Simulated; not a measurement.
# KMgH3: structure types compared, part 2 of 3

Which of 2 starting structures gives the lowest energy for KMgH3? Each is relaxed alike.

DFT PBE, scalar-relativistic, plane waves, PAW. The steps go on from the part before.

### 6 Coarse relaxation (candidate B)

The input, input.yaml:

```yaml
crystal:
  lattice:
    - [-1.87155434, 1.87155434, 4.5975914886]
    - [1.87155434, -1.87155434, 4.5975914886]
    - [1.87155434, 1.87155434, -4.5975914886]
  atoms:
    - { symbol: K, position: [0.1365, 0.1365, 0.0] }
    - { symbol: Mg, position: [0.5221, 0.5221, 0.0] }
    - { symbol: H, position: [0.8858, 0.3858, 0.5] }
    - { symbol: H, position: [0.3858, 0.8858, 0.5] }
    - { symbol: H, position: [0.7504, 0.7504, 0.0] }
basis:
  ecutwfc: 420
kpoints:
  mp_grid: { grid: [6, 6, 6] }
hamiltonian:
  xc: pbe
scf:
  occupations: { method: gaussian, width: 0.1 }
  lower_state_search: "off"
output:
  forces: true
  stress: true
  eigenvalues: true
relax:
  adjacent_minimum: "off"
  f_tol: 0.04
  max_steps: 70
  cell: { stress_tol: 0.4 }
```

The run is started by

```console
$ dft run input.yaml --threads 1 --pin off --max-ram 2560MiB --backend cpu --events-out ev --progress --plain --runs-dir out
```

The log of the run:

```text
Warning: RAYON_NUM_THREADS=1 ignored (pool sized by the plan → 1); use --threads N
basis.fft_grid_basis auto: the FFT boxes are laid along the combinations [[1, 0, 1], [0, 1, 1], [0, 0, 1]] of the cell's own vectors, 3.743, 3.743 and 5.305 Å long. The dense box has 27×27×36 points. Along the cell's own vectors, as sized, it would have 36×36×36, 1.78 times as many. Of the 8 symmetry operations that the crystal satisfies within crystal.symmetry.tolerance (time reversal apart; of a slab, those that keep its plane) the dense box along the cell's own vectors carries 8, and the one as laid loses 6 of those. basis.fft_grid_basis: typed keeps the cell's own vectors: state it where this run's energies or levels are differenced outside the engine with another run's, or held beside a run that keeps those vectors.
Engine: dft, aarch64-unknown-linux-gnu
Pseudopotentials: kind: paw
Pseudopotential: K, paw, valence charge 9, recommended cutoff 420 eV (normal), K.paw
Pseudopotential: Mg, paw, valence charge 10, recommended cutoff 420 eV (normal), Mg.paw
Pseudopotential: H, paw, valence charge 1, recommended cutoff 420 eV (normal), H.paw
Functional definition: PBE
  parameter kappa = 0.804
  parameter beta = 0.06672455060314922
  exchange = pbe_x(kappa = kappa, mu = beta*pi^2/3)
  correlation = pbe_c(beta = beta)
Crystal: 5 atoms, lattice volume = 64.416 Å³
Basis set: ecut = 420 eV, 1267 PW (Γ), FFT grids on a1+a3, a2+a3, a3, exchange–correlation on 54×54×72 points (8 copies of the dense FFT grid, shifted against one another)
Bands: 16, of which v1, the nominal top of the filled ones, is band 11 counted from 1 (10 counted from 0)
Symmetry: 8 space group operations
Space group: I4mm (ITA 107), of the structure as read, at distance tolerance 4.0e-5 Å
k-points: 30 of 216 (time reversal used)
Non-local potential: K, projectors of the file, l = 0: 3, l = 1: 2, l = 2: 2
Non-local potential: Mg, projectors of the file, l = 0: 3, l = 1: 2, l = 2: 1
Non-local potential: H, projectors of the file, l = 0: 2, l = 1: 1
PAW form: soft (Blöchl's): semilocal exchange-correlation on the pseudo side does not see the compensation charge
PAW one-centre angular grid: K, 110 points (default); XC on 64 Gauss nodes
PAW one-centre angular grid: Mg, 110 points (default); XC on 64 Gauss nodes
PAW one-centre angular grid: H, 110 points (default); XC on 64 Gauss nodes
Initial density: superposition of atomic densities (neutral atoms: chi_scale 0, normalization atom), corrected by the library's trained network
Initial wavefunctions: pseudopotential atomic-orbital guess
Functional: x = pbe(κ = 0.804, μ = 0.2195149727645171), c = pbe(β = 0.06672455060314922)
SCF iter   1: F=—  HF=-3507.113796 eV  |F-HF|=—  |Δ(HF+E_count)|=         —  Δρ=3.62e-3  dr2=1.11e-2  ethr=1.77e-3  ⟨swp⟩=5.7  Hψ=2660  notcnv=0
preconditioner: auto → none  [insulator: Δε(μ)=1.167 eV  Ē_g=12.965 eV  σ=0.100 eV  W_gap=1.00  n_scr=10 (ndim 8)  ℏωp=16.0 eV  f_vac=0.000  D(μ)=0.00/eV (n_scr^D=0)  ε∞_Penn≈2.5]
SCF iter   2: F=—  HF=-3507.112202 eV  |F-HF|=—  |Δ(HF+E_count)|=   1.59e-3  Δρ=1.48e-3  dr2=2.81e-3  ethr=5.03e-5  ⟨swp⟩=2.4  Hψ=898  notcnv=0
SCF iter   3: F=—  HF=-3507.111815 eV  |F-HF|=—  |Δ(HF+E_count)|=   3.87e-4  Δρ=7.41e-4  dr2=3.36e-4  ethr=1.28e-5  ⟨swp⟩=2.1  Hψ=594  notcnv=0
SCF iter   4: F=—  HF=-3507.111979 eV  |F-HF|=—  |Δ(HF+E_count)|=   1.64e-4  Δρ=1.46e-4  dr2=1.91e-5  ethr=1.53e-6  ⟨swp⟩=2.4  Hψ=580  notcnv=0
SCF iter   5: F=—  HF=-3507.111983 eV  |F-HF|=—  |Δ(HF+E_count)|=   3.92e-6  Δρ=3.65e-5  dr2=1.13e-6  ethr=8.67e-8  ⟨swp⟩=2.0  Hψ=634  notcnv=0
SCF iter   6: F=-3507.111983 eV  HF=-3507.111983 eV  |F-HF|=2.46e-8  |Δ(HF+E_count)|=   2.06e-7  Δρ=8.20e-6  dr2=2.48e-8  ethr=4.55e-10  ⟨swp⟩=7.1  Hψ=2477  notcnv=0
SCF 1 converged in 6 iterations: F = -3507.111983 eV  dr2 = 2.48e-8
relax step   1: F+E_penalty+E_count = -3507.11198345 eV  Δ(F+E_penalty+E_count) = +0.000e0 eV  max|allowed force component| = 2.558e0 eV/Å  Δτ_max = 0.0000 Å  P = +1.722 GPa  Ω = 64.416 Å³  (6 SCF iters, dr2 threshold 1.00e-7 eV, accepted)
Crystal: 5 atoms, lattice volume = 64.730 Å³
Basis set: ecut = 420 eV, 1283 PW (Γ), FFT grids on a1+a3, a2+a3, a3, exchange–correlation on 54×54×72 points (8 copies of the dense FFT grid, shifted against one another)
Initial density: handed on by an earlier stage of this run
Initial wavefunctions: those handed on with the density
iter 1 solved again at ethr=2.90e-4 eV; its pass at ethr=3.10e-3 eV (dr2=6.37e-2 eV) is discarded
SCF iter   1: F=—  HF=-3508.468589 eV  |F-HF|=—  |Δ(HF+E_count)|=         —  Δρ=1.20e-2  dr2=6.40e-2  ethr=2.90e-4  ⟨swp⟩=1.2  Hψ=3342  notcnv=0
preconditioner: auto → none  [insulator: Δε(μ)=1.848 eV  Ē_g=13.223 eV  σ=0.100 eV  W_gap=1.00  n_scr=10 (ndim 8)  ℏωp=16.0 eV  f_vac=0.000  D(μ)=0.00/eV (n_scr^D=0)  ε∞_Penn≈2.5]
SCF iter   2: F=—  HF=-3508.456980 eV  |F-HF|=—  |Δ(HF+E_count)|=   1.16e-2  Δρ=5.16e-3  dr2=8.75e-3  ethr=2.90e-4  ⟨swp⟩=2.2  Hψ=683  notcnv=0
SCF iter   3: F=—  HF=-3508.458024 eV  |F-HF|=—  |Δ(HF+E_count)|=   1.04e-3  Δρ=6.93e-4  dr2=1.37e-4  ethr=3.98e-5  ⟨swp⟩=2.1  Hψ=771  notcnv=0
SCF iter   4: F=—  HF=-3508.458198 eV  |F-HF|=—  |Δ(HF+E_count)|=   1.74e-4  Δρ=2.19e-4  dr2=1.97e-5  ethr=6.23e-7  ⟨swp⟩=2.0  Hψ=738  notcnv=0
SCF iter   5: F=—  HF=-3508.458218 eV  |F-HF|=—  |Δ(HF+E_count)|=   2.03e-5  Δρ=6.05e-5  dr2=2.65e-6  ethr=8.94e-8  ⟨swp⟩=2.1  Hψ=666  notcnv=0
SCF iter   6: F=-3508.458218 eV  HF=-3508.458218 eV  |F-HF|=2.29e-9  |Δ(HF+E_count)|=   6.08e-8  Δρ=1.44e-5  dr2=4.76e-8  ethr=2.27e-9  ⟨swp⟩=6.7  Hψ=2334  notcnv=0
SCF 2 converged in 6 iterations: F = -3508.458218 eV  dr2 = 4.76e-8
relax step   2: F+E_penalty+E_count = -3508.45821843 eV  Δ(F+E_penalty+E_count) = -1.346e0 eV  max|allowed force component| = 1.682e0 eV/Å  Δτ_max = 0.1950 Å  P = +1.385 GPa  Ω = 64.730 Å³  energy of the carried Pulay correction = -1.677e-4 eV  (6 SCF iters, dr2 threshold 5.00e-7 eV, accepted)
Crystal: 5 atoms, lattice volume = 65.523 Å³
Basis set: ecut = 420 eV, 1299 PW (Γ), FFT grids on a1+a3, a2+a3, a3, exchange–correlation on 54×54×72 points (8 copies of the dense FFT grid, shifted against one another)
iter 1 solved again at ethr=2.72e-4 eV; its pass at ethr=3.10e-3 eV (dr2=5.99e-2 eV) is discarded
SCF iter   1: F=—  HF=-3509.067864 eV  |F-HF|=—  |Δ(HF+E_count)|=         —  Δρ=9.69e-3  dr2=6.41e-2  ethr=2.72e-4  ⟨swp⟩=1.0  Hψ=3318  notcnv=0
preconditioner: auto → none  [insulator: Δε(μ)=2.238 eV  Ē_g=13.385 eV  σ=0.100 eV  W_gap=1.00  n_scr=10 (ndim 8)  ℏωp=15.9 eV  f_vac=0.000  D(μ)=0.00/eV (n_scr^D=0)  ε∞_Penn≈2.4]
SCF iter   2: F=—  HF=-3509.050898 eV  |F-HF|=—  |Δ(HF+E_count)|=   1.70e-2  Δρ=3.88e-3  dr2=5.51e-3  ethr=2.72e-4  ⟨swp⟩=2.0  Hψ=674  notcnv=0
SCF iter   3: F=—  HF=-3509.050933 eV  |F-HF|=—  |Δ(HF+E_count)|=   3.53e-5  Δρ=1.06e-3  dr2=3.18e-4  ethr=2.51e-5  ⟨swp⟩=2.8  Hψ=774  notcnv=0
SCF iter   4: F=—  HF=-3509.051061 eV  |F-HF|=—  |Δ(HF+E_count)|=   1.27e-4  Δρ=2.53e-4  dr2=1.94e-5  ethr=1.44e-6  ⟨swp⟩=2.0  Hψ=679  notcnv=0
SCF iter   5: F=—  HF=-3509.051084 eV  |F-HF|=—  |Δ(HF+E_count)|=   2.31e-5  Δρ=5.10e-5  dr2=9.02e-7  ethr=8.83e-8  ⟨swp⟩=2.2  Hψ=677  notcnv=0
SCF iter   6: F=-3509.051085 eV  HF=-3509.051085 eV  |F-HF|=3.02e-9  |Δ(HF+E_count)|=   1.13e-6  Δρ=7.95e-6  dr2=2.09e-8  ethr=2.27e-9  ⟨swp⟩=5.8  Hψ=2210  notcnv=0
SCF 3 converged in 6 iterations: F = -3509.051085 eV  dr2 = 2.09e-8
relax step   3: F+E_penalty+E_count = -3509.05108490 eV  Δ(F+E_penalty+E_count) = -5.929e-1 eV  max|allowed force component| = 1.208e0 eV/Å  Δτ_max = 0.1960 Å  P = +1.814 GPa  Ω = 65.523 Å³  energy of the carried Pulay correction = -5.884e-4 eV  (6 SCF iters, dr2 threshold 5.00e-7 eV, accepted)
[... from here on, the SCF cycles and remarks between the steps are left out ...]
relax step   4: F+E_penalty+E_count = -3509.38139493 eV  Δ(F+E_penalty+E_count) = -3.303e-1 eV  max|allowed force component| = 5.863e-1 eV/Å  Δτ_max = 0.1950 Å  P = +2.031 GPa  Ω = 67.528 Å³  energy of the carried Pulay correction = -1.629e-3 eV  (6 SCF iters, dr2 threshold 5.00e-7 eV, accepted)
relax step   5: F+E_penalty+E_count = -3509.59900582 eV  Δ(F+E_penalty+E_count) = -2.176e-1 eV  max|allowed force component| = 1.632e-1 eV/Å  Δτ_max = 0.1957 Å  P = +1.722 GPa  Ω = 71.252 Å³  energy of the carried Pulay correction = -3.481e-3 eV  (6 SCF iters, dr2 threshold 5.00e-7 eV, accepted)
relax step   6: F+E_penalty+E_count = -3509.68790857 eV  Δ(F+E_penalty+E_count) = -8.890e-2 eV  max|allowed force component| = 2.190e-1 eV/Å  Δτ_max = 0.0429 Å  P = +0.894 GPa  Ω = 73.860 Å³  energy of the carried Pulay correction = -4.719e-3 eV  (5 SCF iters, dr2 threshold 5.00e-7 eV, accepted)
relax step   7: F+E_penalty+E_count = -3509.75309821 eV  Δ(F+E_penalty+E_count) = -6.519e-2 eV  max|allowed force component| = 8.044e-2 eV/Å  Δτ_max = 0.0953 Å  P = +0.696 GPa  Ω = 76.743 Å³  energy of the carried Pulay correction = -6.034e-3 eV  (5 SCF iters, dr2 threshold 5.00e-7 eV, accepted)
relax step   8: F+E_penalty+E_count = -3509.78227732 eV  Δ(F+E_penalty+E_count) = -2.918e-2 eV  max|allowed force component| = 6.456e-2 eV/Å  Δτ_max = 0.0452 Å  P = +0.190 GPa  Ω = 80.125 Å³  energy of the carried Pulay correction = -7.512e-3 eV  (5 SCF iters, dr2 threshold 5.00e-7 eV, accepted)
relax step   9: F+E_penalty+E_count = -3509.78769669 eV  Δ(F+E_penalty+E_count) = -5.419e-3 eV  max|allowed force component| = 4.253e-2 eV/Å  Δτ_max = 0.0325 Å  P = +0.041 GPa  Ω = 81.763 Å³  energy of the carried Pulay correction = -8.203e-3 eV  (5 SCF iters, dr2 threshold 5.00e-7 eV, accepted)
relax step  10: F+E_penalty+E_count = -3509.78990577 eV  Δ(F+E_penalty+E_count) = -2.209e-3 eV  max|allowed force component| = 8.346e-2 eV/Å  Δτ_max = 0.0983 Å  P = +0.146 GPa  Ω = 83.086 Å³  energy of the carried Pulay correction = -8.750e-3 eV  (6 SCF iters, dr2 threshold 1.13e-7 eV, accepted)
relax step  11: F+E_penalty+E_count = -3509.79023475 eV  Δ(F+E_penalty+E_count) = -3.290e-4 eV  max|allowed force component| = 4.638e-2 eV/Å  Δτ_max = 0.0143 Å  P = -0.011 GPa  Ω = 83.443 Å³  energy of the carried Pulay correction = -8.896e-3 eV  (4 SCF iters, dr2 threshold 4.35e-7 eV, accepted)
relax step  12: F+E_penalty+E_count = -3509.79068082 eV  Δ(F+E_penalty+E_count) = -4.461e-4 eV  max|allowed force component| = 1.364e-3 eV/Å  Δτ_max = 0.0079 Å  P = +0.003 GPa  Ω = 83.272 Å³  energy of the carried Pulay correction = -8.826e-3 eV  (5 SCF iters, dr2 threshold 1.34e-7 eV, accepted)
relax step  13: F+E_penalty+E_count = -3509.82333451 eV  Δ(F+E_penalty+E_count) = -3.265e-2 eV  max|allowed force component| = 7.079e-3 eV/Å  Δτ_max = 0.0000 Å  P = +0.333 GPa  Ω = 83.272 Å³  stress off target by 7.35e-1 GPa  SCF on the basis re-selected at this cell (its energy is not comparable with the rows above)  (5 SCF iters)
relax step  14: F+E_penalty+E_count = -3509.83210675 eV  Δ(F+E_penalty+E_count) = -8.772e-3 eV  max|allowed force component| = 4.990e-2 eV/Å  Δτ_max = 0.0546 Å  P = +0.160 GPa  Ω = 87.044 Å³  energy of the carried Pulay correction = -1.741e-3 eV  (5 SCF iters, dr2 threshold 5.00e-7 eV, accepted)
relax step  15: F+E_penalty+E_count = -3509.82841485 eV  Δ(F+E_penalty+E_count) = +3.692e-3 eV  max|allowed force component| = 2.064e-1 eV/Å  Δτ_max = 0.0666 Å  P = -0.234 GPa  Ω = 90.820 Å³  energy of the carried Pulay correction = -3.827e-3 eV  (5 SCF iters, dr2 threshold 4.92e-7 eV, rejected (line search))
relax step  16: F+E_penalty+E_count = -3509.83413262 eV  Δ(F+E_penalty+E_count) = -2.026e-3 eV  max|allowed force component| = 2.423e-2 eV/Å  Δτ_max = 0.0305 Å  P = +0.087 GPa  Ω = 88.849 Å³  energy of the carried Pulay correction = -2.693e-3 eV  (7 SCF iters, accepted)
relax step  17: F+E_penalty+E_count = -3509.83470589 eV  Δ(F+E_penalty+E_count) = -5.733e-4 eV  max|allowed force component| = 3.910e-3 eV/Å  Δτ_max = 0.0316 Å  P = +0.042 GPa  Ω = 90.688 Å³  energy of the carried Pulay correction = -3.748e-3 eV  (7 SCF iters, accepted)
relax step  18: F+E_penalty+E_count = -3509.83424545 eV  Δ(F+E_penalty+E_count) = +4.604e-4 eV  max|allowed force component| = 4.315e-3 eV/Å  Δτ_max = 0.0228 Å  P = +0.005 GPa  Ω = 92.370 Å³  energy of the carried Pulay correction = -4.791e-3 eV  (6 SCF iters, accepted)
iter 1 solved again at ethr=3.33e-7 eV; its pass at ethr=3.10e-3 eV (dr2=7.32e-5 eV) is discarded
SCF iter   1: F=—  HF=-3509.836269 eV  |F-HF|=—  |Δ(HF+E_count)|=         —  Δρ=4.03e-4  dr2=1.10e-5  ethr=3.33e-7  ⟨swp⟩=3.0  Hψ=4025  notcnv=0
preconditioner: auto → none  [insulator: Δε(μ)=2.619 eV  Ē_g=13.121 eV  σ=0.100 eV  W_gap=1.00  n_scr=12 (ndim 8)  ℏωp=13.4 eV  f_vac=0.211  D(μ)=0.00/eV (n_scr^D=0)  ε∞_Penn≈2.0]
SCF iter   2: F=—  HF=-3509.839092 eV  |F-HF|=—  |Δ(HF+E_count)|=   2.82e-3  Δρ=2.02e-4  dr2=2.48e-6  ethr=4.98e-8  ⟨swp⟩=2.0  Hψ=633  notcnv=0
SCF iter   3: F=—  HF=-3509.840200 eV  |F-HF|=—  |Δ(HF+E_count)|=   1.11e-3  Δρ=1.58e-5  dr2=1.02e-7  ethr=1.13e-8  ⟨swp⟩=2.0  Hψ=660  notcnv=0
SCF iter   4: F=—  HF=-3509.840204 eV  |F-HF|=—  |Δ(HF+E_count)|=   4.36e-6  Δρ=3.23e-6  dr2=6.48e-9  ethr=4.63e-10  ⟨swp⟩=2.0  Hψ=686  notcnv=0
SCF iter   5: F=-3509.840204 eV  HF=-3509.840204 eV  |F-HF|=4.79e-9  |Δ(HF+E_count)|=   6.73e-8  Δρ=9.49e-7  dr2=1.05e-9  ethr=1.45e-11  ⟨swp⟩=6.0  Hψ=2265  notcnv=0
SCF 19 converged in 5 iterations: F = -3509.840204 eV  dr2 = 1.05e-9
relax step  19: F+E_penalty+E_count = -3509.84020438 eV  Δ(F+E_penalty+E_count) = -5.959e-3 eV  max|allowed force component| = 5.766e-3 eV/Å  Δτ_max = 0.0000 Å  P = +0.013 GPa  Ω = 92.370 Å³  stress off target by 7.52e-2 GPa  SCF on the basis re-selected at this cell (its energy is not comparable with the rows above)  (5 SCF iters)
basis re-selected at this cell: Δ(F+E_penalty+E_count) = -5.959e-3 eV, ΔP = +0.007 GPa vs the last step (what re-selecting the basis moved, of the pressure what is left beyond the Pulay correction that the steps carried, after the strain that the cell walked since its last selection, with what the two solves' SCF thresholds leave and, on support functions, any second-order correction that the steps lacked; it is no measure of the basis error at this ecutwfc). This SCF's stress stands 7.52e-2 GPa from its target on what of the cell is left free (relax.cell.stress_tol is 4.00e-1 GPa) and its largest allowed force component is 5.77e-3 eV/Å (relax.f_tol is 4.00e-2 eV/Å): within both
SCF converged after 5 iterations
Free energy (F): -3509.840204 eV
Harris-Foulkes:  -3509.840204 eV  (|F-HF|=4.79e-9)
Internal energy: -3509.840204 eV  (E = F + TS)
E sigma→0 (E₀):  -3509.840204 eV
Fermi energy:    2.602627 eV
--- Per-component energies (eV) ---
  E_band       = -520.919115
  E_kinetic    = 370.417757
  E_local      = -2759.922291  (includes V_loc(G=0)·N_el)
  E_nonlocal   = 112.073323
  E_hartree    = 1026.113982
  E_xc         = -191.338753
  E_vxc        = -237.331694  (∫ρ·V_xc dr)
  E_paw        = -1075.524639  (= ΣΔE_a)
  E_vpaw       = -58.379941  (= ΣTr[D̂ρ^β])
  E_aug_tail   = -0.003646  (compensation charges beyond the density's cutoff)
  E_ewald      = -991.655938
  E_smearing   = -0.000000  (= −TS)
  E_closure    = -0.000000  (closes the sum)
  Σ components = -3509.840204   (vs F -3509.840204, Δ=0.00e0)
--- Forces (eV/Å), atoms counted from 1 ---
  atom   1  K      0.00000000    -0.00000000     0.00033258
  atom   2  Mg     0.00000000     0.00000000     0.00576318
  atom   3  H     -0.00000000    -0.00000000    -0.00093674
  atom   4  H      0.00000000    -0.00000000    -0.00093674
  atom   5  H     -0.00000000    -0.00000000    -0.00423668
  max |Σ_I F_I| component: 1.44e-5 eV/Å
--- Stress (GPa, compression-positive) ---
       -0.018822      -0.000000      -0.000000
       -0.000000      -0.018822       0.000000
       -0.000000      -0.000000       0.075179
  P = ⅓ Tr σ = 0.0125 GPa (0.125 kbar)
--- Band table (eV; the first three rows and the last of 30) ---
  k-point 0: bands = ["-73.1774", "-39.9760", "-39.9063", "-39.9063", "-28.5236", "-12.1012", "-11.9106", "-11.9106", "-3.7143", "-0.5916", "1.2885", "3.9146", "7.0779", "7.3632", "7.3632", "8.6423"]
  k-point 1: bands = ["-73.1774", "-39.9759", "-39.9069", "-39.9069", "-28.5152", "-12.0843", "-11.9788", "-11.9624", "-3.2300", "-0.3101", "0.6083", "4.2405", "6.0861", "6.9501", "7.7427", "8.3921"]
  k-point 2: bands = ["-73.1773", "-39.9758", "-39.9081", "-39.9081", "-28.4986", "-12.0829", "-12.0645", "-12.0486", "-2.0064", "-0.3431", "-0.2318", "4.9490", "5.2135", "6.8413", "6.9883", "7.4498"]
  k-point 29: bands = ["-73.1774", "-39.9760", "-39.9063", "-39.9063", "-28.5236", "-12.1054", "-11.9107", "-11.9107", "-3.5633", "-0.9678", "1.2715", "4.5625", "7.2834", "7.5423", "7.5423", "7.8235"]
--- Relaxed structure (17 steps of the walk, 16 accepted, 2 SCFs on fresh bases) ---
  F+E_penalty+E_count = -3509.84020438 eV   max|allowed force component| = 5.766e-3 eV/Å   (the final SCF, on the basis selected at the relaxed cell)
  cell:  # Å, volume = 92.3700 Å³
    - [-1.9379791388111929, 1.937979138811193, 6.14854752537376]
    - [1.9379791388111933, -1.937979138811193, 6.14854752537376]
    - [1.9379791388111929, 1.937979138811193, -6.14854752537376]
  atoms:
    - { symbol: K, position: [0.13846981066040098, 0.138469810660401, 7.068496505318422e-18] }
    - { symbol: Mg, position: [0.48092074578416344, 0.4809207457841634, 1.6302193404594652e-18] }
    - { symbol: H, position: [0.9626845267527191, 0.4626845267527192, 0.5000000000000001] }
    - { symbol: H, position: [0.46268452675271915, 0.9626845267527191, 0.49999999999999994] }
    - { symbol: H, position: [0.6358403900499967, 0.6358403900499966, -2.6536628615123224e-17] }
```

It took 1.9 min on 1 thread of Arm Neoverse N1, shared host; peak memory 0.36 GiB.

The steps of the relaxation:

| step | energy from step 1 (eV/cell) | largest force component (eV/Å) | pressure (GPa) | volume (Å³) |
| --- | --- | --- | --- | --- |
| 1 | 0.0000 | 2.5577 | 1.72 | 64.42 |
| 2 | -1.3462 | 1.6820 | 1.38 | 64.73 |
| 3 | -1.9391 | 1.2084 | 1.81 | 65.52 |
| 4 | -2.2694 | 0.5863 | 2.03 | 67.53 |
| 5 | -2.4870 | 0.1632 | 1.72 | 71.25 |
| 6 | -2.5759 | 0.2190 | 0.89 | 73.86 |
| 7 | -2.6411 | 0.0804 | 0.70 | 76.74 |
| 8 | -2.6703 | 0.0646 | 0.19 | 80.13 |
| 9 | -2.6757 | 0.0425 | 0.04 | 81.76 |
| 10 | -2.6779 | 0.0835 | 0.15 | 83.09 |
| 11 | -2.6783 | 0.0464 | -0.01 | 83.44 |
| 12 | -2.6787 | 0.0014 | 0.00 | 83.27 |
| 13 | -2.7114 | 0.0071 | 0.33 | 83.27 |
| 14 | -2.7201 | 0.0499 | 0.16 | 87.04 |
| 15 | -2.7164 | 0.2064 | -0.23 | 90.82 |
| 16 | -2.7222 | 0.0242 | 0.09 | 88.85 |
| 17 | -2.7227 | 0.0039 | 0.04 | 90.69 |
| 18 | -2.7223 | 0.0043 | 0.01 | 92.37 |
| 19 | -2.7282 | 0.0058 | 0.01 | 92.37 |

Step 1 is the start. Steps 13, 19 each repeat the geometry before them on a plane-wave basis chosen anew, so the energy can jump there without any move. Step 15 was tried and not accepted.

Lengths and angles in the start's conventional setting:

|  | before | after | change |
| --- | --- | --- | --- |
| a (Å) | 3.743 | 3.876 | +3.5 % |
| b (Å) | 3.743 | 3.876 | +3.5 % |
| c (Å) | 9.195 | 12.297 | +33.7 % |
| volume (Å³/atom) | 12.88 | 18.47 | +43.4 % |
| shortest distance (Å) | 2.099 | 1.905 | -9.3 % |
| space group (0.01 Å) | I4mm | I4mm | same |

Forces and stress were held to the start's 8 operations: a distortion of lower symmetry was not tested.

[end of part 2 of 3]
